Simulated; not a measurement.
# TmCu: what a guessed cell relaxes into

Where does this trial cell of TmCu go when cell and atoms are let free?

Program: an electronic-structure code. Level of theory: DFT PBE, scalar-relativistic, plane waves, PAW; 4f electrons in the core of a trivalent norm-conserving potential. These are calculated values, not measurements.

## Step 1: Starting point

The structure is cubic, space group Pm-3m (No. 221). Conventional cell: a = 3.329 Å, b = 3.329 Å, c = 3.329 Å, α = 90.00°, β = 90.00°, γ = 90.00°. Tm (site symmetry m-3m) is surrounded by 8 Cu at 2.88 Å. Around Cu (site symmetry m-3m) lie 8 Tm at 2.88 Å.

Coordinates:

```
Tm Cu
1.0
     3.32914    0.00000    0.00000
     0.00000    3.32914    0.00000
     0.00000    0.00000    3.32914
Tm Cu
1 1
Direct
  0.50000 0.50000 0.50000
  0.00000 0.00000 0.00000
```

A structure generator made this guess: species swapped into a database cell of TmRh (Pm-3m, No. 221), with Cu on the Rh sites. Its size is a rough estimate.

## Step 2: The guess as it stands, on a coarse mesh

The input, input.yaml:

```yaml
crystal:
  lattice:
    - [3.32914049, 0.0, 0.0]
    - [0.0, 3.32914049, 0.0]
    - [0.0, 0.0, 3.32914049]
  atoms:
    - { symbol: Tm, position: [0.5, 0.5, 0.5] }
    - { symbol: Cu, position: [0.0, 0.0, 0.0] }
basis:
  ecutwfc: 690
kpoints:
  mp_grid: { grid: [6, 6, 6] }
hamiltonian:
  xc: pbe
  pseudopotentials:
    kind: paw
    paw: { Tm: "pseudopotentials/pbe/nc/lanthanide_3plus/Tm.nc.paw" }
scf:
  occupations: { method: gaussian, width: 0.1 }
  lower_state_search: "off"
output:
  forces: true
  stress: true
  eigenvalues: true
```

Command:

```bash
$ dft run input.yaml --threads 1 --pin off --max-ram 2560MiB --backend cpu --events-out ev --progress --plain --runs-dir out
```

The log of the run (excerpt; [...] marks lines left out):

```text
Warning: RAYON_NUM_THREADS=1 ignored (pool sized by the plan → 1); use --threads N
Tm: read from a norm-conserving record beside PAW files; such a site has no one-centre terms, and under a hybrid no exact exchange with its core (scaled_semilocal), whatever hamiltonian.pseudopotentials.frozen_core_exchange says
[...]
Pseudopotentials: kind: paw
Pseudopotential: Tm, nc, valence charge 11, recommended cutoff 680.284656 eV (normal), <dir>
Pseudopotential: Cu, paw, valence charge 19, recommended cutoff 420 eV (normal), Cu.paw
Functional definition: PBE
[...]
Crystal: 2 atoms, lattice volume = 36.897 Å³
Basis set: ecut = 690 eV, 1503 PW (Γ), exchange–correlation on 60×60×60 points (8 copies of the dense FFT grid, shifted against one another)
Bands: 19, of which v1, the nominal top of the filled ones, is band 15 counted from 1 (14 counted from 0)
Symmetry: 48 space group operations
Space group: Pm-3m (ITA 221), of the structure as read, at distance tolerance 3.3e-5 Å
k-points: 20 of 216
[...]
SCF iter   1: F=—  HF=-7882.144563 eV  |F-HF|=—  |Δ(HF+E_count)|=         —  Δρ=7.06e-1  dr2=1.52e2  ethr=3.10e-3  ⟨swp⟩=4.5  Hψ=1507  notcnv=0
[...]
SCF iter  11: F=-7873.683963 eV  HF=-7873.683963 eV  |F-HF|=8.21e-8  |Δ(HF+E_count)|=   6.35e-9  Δρ=1.65e-5  dr2=8.63e-8  ethr=3.33e-10  ⟨swp⟩=6.1  Hψ=1730  notcnv=0
[...]
SCF converged after 11 iterations
Free energy (F): -7873.683963 eV
[...]
E sigma→0 (E₀):  -7873.682534 eV
Entropy (-TS):   -0.002858 eV (-1.429 meV/atom)
Fermi energy:    13.874674 eV
[...]
--- Forces (eV/Å), atoms counted from 1 ---
  atom   1  Tm     0.00000000    -0.00000000     0.00000000
  atom   2  Cu     0.00000000     0.00000000     0.00000000
[...]
--- Stress (GPa, compression-positive) ---
        7.134853       0.000000       0.000000
        0.000000       7.134853       0.000000
        0.000000       0.000000       7.134853
  P = ⅓ Tr σ = 7.1349 GPa (71.349 kbar)
--- Band table (eV; the first three rows and the last of 20) ---
  k-point 0: bands = ["-99.0027", "-56.3607", "-56.3607", "-56.3607", "-38.3164", "-10.9786", "-10.9786", "-10.9786", "6.5715", "10.0441", "10.0441", "10.9504", "10.9504", "10.9504", "14.7131", "14.7131", "19.9072", "19.9072", "19.9072"]
[...]
```

Wall time 5.4 s (1 thread of Intel Xeon at 2.50GHz (Skylake/Cascade Lake), shared host); peak memory 0.32 GiB.

Read-out: pressure 7.1 GPa, largest force 0.00 eV/Å, gap on this mesh none (metal). A guess like this is first relaxed loosely on the coarse mesh.

## Step 3: Rough relaxation on the coarse mesh

input.yaml, as its differences from that of step 2:

```diff
@@ -24 +24,6 @@
   eigenvalues: true
+relax:
+  adjacent_minimum: "off"
+  f_tol: 0.04
+  max_steps: 70
+  cell: { stress_tol: 0.4 }
```

Command:

```bash
$ dft run input.yaml --threads 1 --pin off --max-ram 2560MiB --backend cpu --events-out ev --progress --plain --runs-dir out
```

The log of the run:

```text
Warning: RAYON_NUM_THREADS=1 ignored (pool sized by the plan → 1); use --threads N
Tm: read from a norm-conserving record beside PAW files; such a site has no one-centre terms, and under a hybrid no exact exchange with its core (scaled_semilocal), whatever hamiltonian.pseudopotentials.frozen_core_exchange says
Engine: dft, x86_64-unknown-linux-gnu
[... 4 set-up lines as earlier in the session ...]
  parameter kappa = 0.804
  parameter beta = 0.06672455060314922
  exchange = pbe_x(kappa = kappa, mu = beta*pi^2/3)
  correlation = pbe_c(beta = beta)
Crystal: 2 atoms, lattice volume = 36.897 Å³
Basis set: ecut = 690 eV, 1503 PW (Γ), exchange–correlation on 60×60×60 points (8 copies of the dense FFT grid, shifted against one another)
Bands: 19, of which v1, the nominal top of the filled ones, is band 15 counted from 1 (14 counted from 0)
[... 2 set-up lines as earlier in the session ...]
k-points: 20 of 216
Non-local potential: Tm, projectors of the file, l = 0: 2, l = 1: 2, l = 2: 2, l = 3: 1
Non-local potential: Cu, projectors of the file, l = 0: 3, l = 1: 2, l = 2: 3, l = 3: 1
PAW form: soft (Blöchl's): semilocal exchange-correlation on the pseudo side does not see the compensation charge
PAW one-centre angular grid: Cu, 590 points (default); XC on 64 Gauss nodes
Initial density: superposition of atomic densities (chi_scale 0.1, normalization cell, long waves kept (reshape's long-wave potential 0.00 eV rms))
Initial wavefunctions: pseudopotential atomic-orbital guess
Functional: x = pbe(κ = 0.804, μ = 0.2195149727645171), c = pbe(β = 0.06672455060314922)
SCF iter   1: F=—  HF=-7882.144563 eV  |F-HF|=—  |Δ(HF+E_count)|=         —  Δρ=7.06e-1  dr2=1.52e2  ethr=3.10e-3  ⟨swp⟩=4.5  Hψ=1510  notcnv=0
preconditioner: auto → none  [metal: Δε(μ)=0.036 eV  Ē_g=4.025 eV  σ=0.100 eV  W_gap=0.20  n_scr=6 (ndim 8)  ℏωp=22.9 eV  f_vac=0.000  D(μ)=5.67/eV (n_scr^D=80)  sad-step TF]
SCF iter   2: F=—  HF=-7877.881149 eV  |F-HF|=—  |Δ(HF+E_count)|=    4.26e0  Δρ=4.77e-1  dr2=6.66e1  ethr=3.10e-3  ⟨swp⟩=2.3  Hψ=694  notcnv=0  defer=1
SCF iter   3: F=—  HF=-7875.432747 eV  |F-HF|=—  |Δ(HF+E_count)|=    2.45e0  Δρ=2.69e-1  dr2=2.40e1  ethr=3.10e-3  ⟨swp⟩=2.6  Hψ=834  notcnv=0  defer=1
SCF iter   4: F=—  HF=-7874.023380 eV  |F-HF|=—  |Δ(HF+E_count)|=    1.41e0  Δρ=1.04e-1  dr2=3.60e0  ethr=3.10e-3  ⟨swp⟩=2.1  Hψ=680  notcnv=0  defer=2
SCF iter   5: F=—  HF=-7873.719588 eV  |F-HF|=—  |Δ(HF+E_count)|=   3.04e-1  Δρ=2.71e-2  dr2=2.55e-1  ethr=3.10e-3  ⟨swp⟩=2.0  Hψ=614  notcnv=0  defer=5
SCF iter   6: F=—  HF=-7873.686934 eV  |F-HF|=—  |Δ(HF+E_count)|=   3.27e-2  Δρ=7.77e-3  dr2=2.02e-2  ethr=8.49e-4  ⟨swp⟩=1.9  Hψ=514  notcnv=0  defer=5
SCF iter   7: F=—  HF=-7873.684898 eV  |F-HF|=—  |Δ(HF+E_count)|=   2.04e-3  Δρ=4.21e-3  dr2=6.24e-3  ethr=6.72e-5  ⟨swp⟩=1.0  Hψ=439  notcnv=0  defer=5
SCF iter   8: F=—  HF=-7873.684003 eV  |F-HF|=—  |Δ(HF+E_count)|=   8.95e-4  Δρ=1.01e-3  dr2=3.35e-4  ethr=2.08e-5  ⟨swp⟩=1.5  Hψ=388  notcnv=0  defer=5
SCF iter   9: F=—  HF=-7873.683959 eV  |F-HF|=—  |Δ(HF+E_count)|=   4.43e-5  Δρ=1.82e-4  dr2=1.08e-5  ethr=1.12e-6  ⟨swp⟩=2.0  Hψ=452  notcnv=0  defer=5
SCF iter  10: F=—  HF=-7873.683963 eV  |F-HF|=—  |Δ(HF+E_count)|=   4.71e-6  Δρ=2.13e-5  dr2=1.49e-7  ethr=3.61e-8  ⟨swp⟩=1.9  Hψ=469  notcnv=0  defer=5
SCF iter  11: F=-7873.683963 eV  HF=-7873.683963 eV  |F-HF|=8.21e-8  |Δ(HF+E_count)|=   6.19e-9  Δρ=1.65e-5  dr2=8.64e-8  ethr=3.33e-10  ⟨swp⟩=6.0  Hψ=1703  notcnv=0
SCF 1 converged in 11 iterations: F = -7873.683963 eV  dr2 = 8.64e-8
relax step   1: F+E_penalty+E_count = -7873.68396314 eV  Δ(F+E_penalty+E_count) = +0.000e0 eV  max|allowed force component| = 2.630e-29 eV/Å  Δτ_max = 0.0000 Å  P = +7.135 GPa  Ω = 36.897 Å³  (11 SCF iters, dr2 threshold 1.00e-7 eV, accepted)
Crystal: 2 atoms, lattice volume = 42.561 Å³
Basis set: ecut = 690 eV, 1743 PW (Γ), exchange–correlation on 60×60×60 points (8 copies of the dense FFT grid, shifted against one another)
Initial density: handed on by an earlier stage of this run
Initial wavefunctions: those handed on with the density
SCF iter   1: F=—  HF=-7873.893183 eV  |F-HF|=—  |Δ(HF+E_count)|=         —  Δρ=5.76e-2  dr2=1.22e0  ethr=3.10e-3  ⟨swp⟩=4.5  Hψ=1583  notcnv=0
preconditioner: auto → Resta (q_TF=auto, 2.574 Å⁻¹)  ε∞=5.1  [insulator: Δε(μ)=0.409 eV  Ē_g=12.530 eV  σ=0.100 eV  W_gap=0.75  n_scr=18 (ndim 8)  ℏωp=25.5 eV  f_vac=0.000  D(μ)=0.51/eV (n_scr^D=0)  ε∞_Penn≈5.1]
SCF iter   2: F=—  HF=-7873.941469 eV  |F-HF|=—  |Δ(HF+E_count)|=   4.83e-2  Δρ=7.66e-2  dr2=1.43e0  ethr=3.10e-3  ⟨swp⟩=2.2  Hψ=755  notcnv=0  defer=5
SCF iter   3: F=—  HF=-7873.693176 eV  |F-HF|=—  |Δ(HF+E_count)|=   2.48e-1  Δρ=1.23e-2  dr2=1.96e-2  ethr=3.10e-3  ⟨swp⟩=2.0  Hψ=717  notcnv=0  defer=4
SCF iter   4: F=—  HF=-7873.703803 eV  |F-HF|=—  |Δ(HF+E_count)|=   1.06e-2  Δρ=2.68e-2  dr2=2.31e-1  ethr=6.52e-5  ⟨swp⟩=2.0  Hψ=785  notcnv=0  defer=4
SCF iter   5: F=—  HF=-7873.690217 eV  |F-HF|=—  |Δ(HF+E_count)|=   1.36e-2  Δρ=1.49e-2  dr2=8.25e-2  ethr=6.52e-5  ⟨swp⟩=2.0  Hψ=848  notcnv=0  defer=5
SCF iter   6: F=—  HF=-7873.678315 eV  |F-HF|=—  |Δ(HF+E_count)|=   1.19e-2  Δρ=4.18e-3  dr2=6.83e-3  ethr=6.52e-5  ⟨swp⟩=2.0  Hψ=553  notcnv=0  defer=5
SCF iter   7: F=—  HF=-7873.677350 eV  |F-HF|=—  |Δ(HF+E_count)|=   9.65e-4  Δρ=1.14e-3  dr2=4.92e-4  ethr=2.28e-5  ⟨swp⟩=1.4  Hψ=391  notcnv=0  defer=5
SCF iter   8: F=—  HF=-7873.677298 eV  |F-HF|=—  |Δ(HF+E_count)|=   5.17e-5  Δρ=1.46e-4  dr2=7.61e-6  ethr=1.64e-6  ⟨swp⟩=1.9  Hψ=433  notcnv=0  defer=5
SCF iter   9: F=—  HF=-7873.677295 eV  |F-HF|=—  |Δ(HF+E_count)|=   2.93e-6  Δρ=7.78e-6  dr2=2.34e-8  ethr=6.67e-10  ⟨swp⟩=4.8  Hψ=1595  notcnv=0
SCF iter  10: F=-7873.677295 eV  HF=-7873.677295 eV  |F-HF|=1.50e-9  |Δ(HF+E_count)|=   3.66e-9  Δρ=1.97e-6  dr2=2.08e-9  ethr=7.79e-11  ⟨swp⟩=2.0  Hψ=1227  notcnv=0
SCF 2 converged in 10 iterations: F = -7873.677295 eV  dr2 = 2.08e-9
relax step   2: F+E_penalty+E_count = -7873.67729502 eV  Δ(F+E_penalty+E_count) = +6.668e-3 eV  max|allowed force component| = 8.152e-30 eV/Å  Δτ_max = 0.0000 Å  P = -5.577 GPa  Ω = 42.561 Å³  energy of the carried Pulay correction = -9.059e-3 eV  (10 SCF iters, dr2 threshold 2.00e-7 eV, accepted)
Crystal: 2 atoms, lattice volume = 39.876 Å³
Basis set: ecut = 690 eV, 1647 PW (Γ), exchange–correlation on 60×60×60 points (8 copies of the dense FFT grid, shifted against one another)
iter 1 solved again at ethr=1.05e-3 eV; its pass at ethr=3.10e-3 eV (dr2=3.14e-1 eV) is discarded
SCF iter   1: F=—  HF=-7873.777957 eV  |F-HF|=—  |Δ(HF+E_count)|=         —  Δρ=3.07e-2  dr2=3.14e-1  ethr=1.05e-3  ⟨swp⟩=1.0  Hψ=2068  notcnv=0
preconditioner: auto → Resta (q_TF=auto, 2.602 Å⁻¹)  ε∞=5.7  [insulator: Δε(μ)=0.466 eV  Ē_g=12.082 eV  σ=0.100 eV  W_gap=0.89  n_scr=18 (ndim 8)  ℏωp=26.3 eV  f_vac=0.000  D(μ)=0.72/eV (n_scr^D=0)  ε∞_Penn≈5.7]
SCF iter   2: F=—  HF=-7873.740827 eV  |F-HF|=—  |Δ(HF+E_count)|=   3.71e-2  Δρ=5.50e-3  dr2=1.80e-2  ethr=1.05e-3  ⟨swp⟩=2.2  Hψ=533  notcnv=0
SCF iter   3: F=—  HF=-7873.736026 eV  |F-HF|=—  |Δ(HF+E_count)|=   4.80e-3  Δρ=3.21e-3  dr2=5.32e-3  ethr=6.01e-5  ⟨swp⟩=2.2  Hψ=663  notcnv=0
SCF iter   4: F=—  HF=-7873.735331 eV  |F-HF|=—  |Δ(HF+E_count)|=   6.95e-4  Δρ=5.35e-4  dr2=9.37e-5  ethr=1.77e-5  ⟨swp⟩=2.1  Hψ=460  notcnv=0  defer=3
SCF iter   5: F=—  HF=-7873.735435 eV  |F-HF|=—  |Δ(HF+E_count)|=   1.03e-4  Δρ=1.52e-4  dr2=6.74e-6  ethr=3.12e-7  ⟨swp⟩=2.0  Hψ=671  notcnv=0  defer=3
SCF iter   6: F=—  HF=-7873.735436 eV  |F-HF|=—  |Δ(HF+E_count)|=   1.40e-6  Δρ=1.73e-5  dr2=8.75e-8  ethr=6.67e-10  ⟨swp⟩=4.2  Hψ=1583  notcnv=0
SCF iter   7: F=-7873.735436 eV  HF=-7873.735436 eV  |F-HF|=2.13e-10  |Δ(HF+E_count)|=   4.79e-8  Δρ=2.41e-6  dr2=2.12e-9  ethr=2.92e-10  ⟨swp⟩=4.1  Hψ=1189  notcnv=0
SCF 3 converged in 7 iterations: F = -7873.735436 eV  dr2 = 2.12e-9
relax step   3: F+E_penalty+E_count = -7873.73543603 eV  Δ(F+E_penalty+E_count) = -5.814e-2 eV  max|allowed force component| = 1.584e-29 eV/Å  Δτ_max = 0.0000 Å  P = -0.605 GPa  Ω = 39.876 Å³  energy of the carried Pulay correction = -4.930e-3 eV  (7 SCF iters, dr2 threshold 2.00e-7 eV, accepted)
Crystal: 2 atoms, lattice volume = 39.572 Å³
iter 1 solved again at ethr=1.43e-5 eV; its pass at ethr=3.10e-3 eV (dr2=4.29e-3 eV) is discarded
SCF iter   1: F=—  HF=-7873.737024 eV  |F-HF|=—  |Δ(HF+E_count)|=         —  Δρ=3.49e-3  dr2=4.04e-3  ethr=1.43e-5  ⟨swp⟩=1.0  Hψ=1678  notcnv=0
preconditioner: auto → none  [insulator: Δε(μ)=0.438 eV  Ē_g=12.258 eV  σ=0.100 eV  W_gap=0.80  n_scr=6 (ndim 8)  ℏωp=26.4 eV  f_vac=0.000  D(μ)=0.62/eV (n_scr^D=0)  ε∞_Penn≈5.6]
SCF iter   2: F=—  HF=-7873.736454 eV  |F-HF|=—  |Δ(HF+E_count)|=   5.70e-4  Δρ=2.78e-4  dr2=1.82e-5  ethr=1.35e-5  ⟨swp⟩=2.0  Hψ=467  notcnv=0
SCF iter   3: F=—  HF=-7873.736440 eV  |F-HF|=—  |Δ(HF+E_count)|=   1.41e-5  Δρ=1.79e-4  dr2=1.18e-5  ethr=6.07e-8  ⟨swp⟩=2.0  Hψ=680  notcnv=0
iter 4 did not close the SCF: its close was put off for the readings that it lacked (scf_convergence_deferred on its scf_iter line)
SCF iter   4: F=-7873.736438 eV  HF=-7873.736438 eV  |F-HF|=1.72e-7  |Δ(HF+E_count)|=   1.68e-6  Δρ=3.32e-5  dr2=1.47e-7  ethr=3.93e-8  ⟨swp⟩=2.2  Hψ=497  notcnv=0
iter 5 did not close the SCF: its close was put off for the readings that it lacked (scf_convergence_deferred on its scf_iter line)
SCF iter   5: F=-7873.736438 eV  HF=-7873.736438 eV  |F-HF|=2.89e-8  |Δ(HF+E_count)|=   2.23e-7  Δρ=1.11e-5  dr2=1.28e-8  ethr=4.90e-10  ⟨swp⟩=2.0  Hψ=545  notcnv=0
SCF iter   6: F=-7873.736438 eV  HF=-7873.736438 eV  |F-HF|=2.84e-10  |Δ(HF+E_count)|=   3.48e-8  Δρ=1.13e-6  dr2=3.58e-10  ethr=4.26e-11  ⟨swp⟩=2.0  Hψ=1239  notcnv=0
SCF 4 converged in 6 iterations: F = -7873.736438 eV  dr2 = 3.58e-10
relax step   4: F+E_penalty+E_count = -7873.73643846 eV  Δ(F+E_penalty+E_count) = -1.002e-3 eV  max|allowed force component| = 2.860e-30 eV/Å  Δτ_max = 0.0000 Å  P = +0.064 GPa  Ω = 39.572 Å³  energy of the carried Pulay correction = -4.444e-3 eV  (6 SCF iters, dr2 threshold 2.00e-7 eV, accepted)
Initial wavefunctions: pseudopotential atomic-orbital guess (no wavefunctions were taken with the density)
iter 1 solved again at ethr=1.84e-8 eV; its pass at ethr=3.10e-3 eV (dr2=5.52e-6 eV) is discarded
SCF iter   1: F=—  HF=-7873.742448 eV  |F-HF|=—  |Δ(HF+E_count)|=         —  Δρ=4.33e-4  dr2=3.31e-6  ethr=1.84e-8  ⟨swp⟩=3.5  Hψ=2637  notcnv=0
preconditioner: auto → none  [insulator: Δε(μ)=0.435 eV  Ē_g=12.280 eV  σ=0.100 eV  W_gap=0.79  n_scr=6 (ndim 8)  ℏωp=26.4 eV  f_vac=0.000  D(μ)=0.61/eV (n_scr^D=0)  ε∞_Penn≈5.6]
SCF iter   2: F=—  HF=-7873.742575 eV  |F-HF|=—  |Δ(HF+E_count)|=   1.27e-4  Δρ=2.17e-4  dr2=8.34e-7  ethr=1.10e-8  ⟨swp⟩=1.0  Hψ=380  notcnv=0
SCF iter   3: F=—  HF=-7873.742633 eV  |F-HF|=—  |Δ(HF+E_count)|=   5.79e-5  Δρ=6.92e-6  dr2=9.11e-9  ethr=2.78e-9  ⟨swp⟩=2.0  Hψ=569  notcnv=0
iter 4 did not close the SCF: its close was put off for the readings that it lacked (scf_convergence_deferred on its scf_iter line)
SCF iter   4: F=-7873.742633 eV  HF=-7873.742633 eV  |F-HF|=1.55e-10  |Δ(HF+E_count)|=  7.97e-10  Δρ=1.68e-6  dr2=3.15e-10  ethr=3.04e-11  ⟨swp⟩=2.0  Hψ=512  notcnv=0
iter 5 did not close the SCF: its close was put off for the readings that it lacked (scf_convergence_deferred on its scf_iter line)
SCF iter   5: F=-7873.742633 eV  HF=-7873.742633 eV  |F-HF|=1.55e-11  |Δ(HF+E_count)|=  3.69e-10  Δρ=2.85e-7  dr2=7.38e-12  ethr=1.05e-12  ⟨swp⟩=2.0  Hψ=599  notcnv=0
SCF iter   6: F=-7873.742633 eV  HF=-7873.742633 eV  |F-HF|=1.82e-12  |Δ(HF+E_count)|=  2.00e-11  Δρ=5.47e-8  dr2=4.05e-13  ethr=1.00e-12  ⟨swp⟩=2.0  Hψ=1044  notcnv=0
SCF 5 converged in 6 iterations: F = -7873.742633 eV  dr2 = 4.05e-13
relax step   5: F+E_penalty+E_count = -7873.74263335 eV  Δ(F+E_penalty+E_count) = -6.195e-3 eV  max|allowed force component| = 1.348e-30 eV/Å  Δτ_max = 0.0000 Å  P = +0.292 GPa  Ω = 39.572 Å³  stress off target by 2.92e-1 GPa  SCF on the basis re-selected at this cell (its energy is not comparable with the rows above)  (6 SCF iters)
basis re-selected at this cell: Δ(F+E_penalty+E_count) = -6.195e-3 eV, ΔP = +0.228 GPa vs the last step (what re-selecting the basis moved, of the pressure what is left beyond the Pulay correction that the steps carried, after the strain that the cell walked since its last selection, with what the two solves' SCF thresholds leave and, on support functions, any second-order correction that the steps lacked; it is no measure of the basis error at this ecutwfc). This SCF's stress stands 2.92e-1 GPa from its target on what of the cell is left free (relax.cell.stress_tol is 4.00e-1 GPa) and its largest allowed force component is 1.35e-30 eV/Å (relax.f_tol is 4.00e-2 eV/Å): within both
SCF converged after 6 iterations
Free energy (F): -7873.742633 eV
Harris-Foulkes:  -7873.742633 eV  (|F-HF|=1.82e-12)
Internal energy: -7873.739602 eV  (E = F + TS)
E sigma→0 (E₀):  -7873.741118 eV
Entropy (-TS):   -0.003032 eV (-1.516 meV/atom)
Fermi energy:    12.774334 eV
--- Per-component energies (eV) ---
  E_band       = -557.760892
  E_kinetic    = 611.921785
  E_local      = -5614.749254  (includes V_loc(G=0)·N_el)
  E_nonlocal   = 368.899378
  E_hartree    = 2425.465301
  E_xc         = -406.889393
  E_vxc        = -326.652421  (∫ρ·V_xc dr)
  E_paw        = -1660.736723  (= ΣΔE_a)
  E_vpaw       = -448.111068  (= ΣTr[D̂ρ^β])
  E_aug_tail   = 0.000082  (compensation charges beyond the density's cutoff)
  E_ewald      = -3597.650777
  E_smearing   = -0.003032  (= −TS)
  E_closure    = -0.000000  (closes the sum)
  Σ components = -7873.742633   (vs F -7873.742633, Δ=0.00e0)
--- Forces (eV/Å), atoms counted from 1 ---
  atom   1  Tm     0.00000000     0.00000000     0.00000000
  atom   2  Cu     0.00000000     0.00000000    -0.00000000
  max |Σ_I F_I| component: 2.56e-30 eV/Å
--- Stress (GPa, compression-positive) ---
        0.291595      -0.000000       0.000000
       -0.000000       0.291595       0.000000
        0.000000       0.000000       0.291595
  P = ⅓ Tr σ = 0.2916 GPa (2.916 kbar)
--- Band table (eV; the first three rows and the last of 20) ---
  k-point 0: bands = ["-99.9416", "-57.3013", "-57.3013", "-57.3013", "-39.6270", "-12.2911", "-12.2911", "-12.2911", "5.7471", "9.2217", "9.2217", "10.0151", "10.0151", "10.0151", "13.6085", "13.6085", "18.4256", "18.4256", "18.4256"]
  k-point 1: bands = ["-99.9416", "-57.3016", "-57.3012", "-57.3012", "-39.6225", "-12.3949", "-12.2825", "-12.2825", "6.2312", "9.3226", "9.3541", "9.9988", "9.9988", "10.0374", "13.4924", "13.5809", "16.7969", "16.7969", "18.1478"]
  k-point 2: bands = ["-99.9416", "-57.3022", "-57.3012", "-57.3012", "-39.6135", "-12.5958", "-12.2654", "-12.2654", "7.5348", "9.5394", "9.5647", "9.9701", "9.9701", "10.0827", "12.1824", "13.5154", "15.4575", "15.4575", "18.4167"]
  k-point 19: bands = ["-99.9415", "-57.3023", "-57.3023", "-57.3023", "-39.5744", "-12.5856", "-12.5856", "-12.5856", "9.7368", "9.7368", "9.7368", "10.3324", "10.3324", "11.2544", "11.2544", "11.2544", "14.8164", "19.4896", "19.4896"]
--- Relaxed structure (4 steps of the walk, 4 accepted, 1 SCFs on fresh bases) ---
  F+E_penalty+E_count = -7873.74263335 eV   max|allowed force component| = 1.348e-30 eV/Å   (the final SCF, on the basis selected at the relaxed cell)
  cell:  # Å, volume = 39.5721 Å³
    - [3.407713141424582, -2.0543252740130515e-33, -1.6691392851356043e-33]
    - [-1.5407439555097887e-33, 3.407713141424582, 0.0]
    - [-2.182720603638867e-33, 0.0, 3.407713141424582]
  atoms:
    - { symbol: Tm, position: [0.5, 0.5, 0.5] }
    - { symbol: Cu, position: [-6.556408809407736e-34, 3.856711064357562e-35, 4.3845728491270466e-48] }
```

Run time: 27 s. Hardware: 1 thread of Intel Xeon at 2.50GHz (Skylake/Cascade Lake), shared host; peak memory 0.34 GiB.

Step by step:

```csv
step,E - E(step 1) (eV/cell),largest force component (eV/Å),pressure (GPa),volume (Å³)
1,0.0000,0.0000,7.13,36.90
2,0.0067,0.0000,-5.58,42.56
3,-0.0515,0.0000,-0.61,39.88
4,-0.0525,0.0000,0.06,39.57
5,-0.0587,0.0000,0.29,39.57
```

Step 1 is the start. Step 5 repeats the geometry before it on a plane-wave basis chosen anew for that cell, so its energy need not be comparable with the rows above. The walk judges its steps with a correction for the finite basis (Pulay term) that this column leaves out, so accepted steps can climb here and lower ones be refused.

|  | before | after | change |
| --- | --- | --- | --- |
| a (Å) | 3.329 | 3.408 | +2.4 % |
| b (Å) | 3.329 | 3.408 | +2.4 % |
| c (Å) | 3.329 | 3.408 | +2.4 % |
| volume (Å³/atom) | 18.45 | 19.79 | +7.2 % |
| shortest distance (Å) | 2.883 | 2.951 | +2.4 % |
| space group (0.01 Å) | Pm-3m | Pm-3m | same |

Forces and stress were held to the start's 48 operations: a distortion of lower symmetry was not tested.

[end of part 1 of 2]
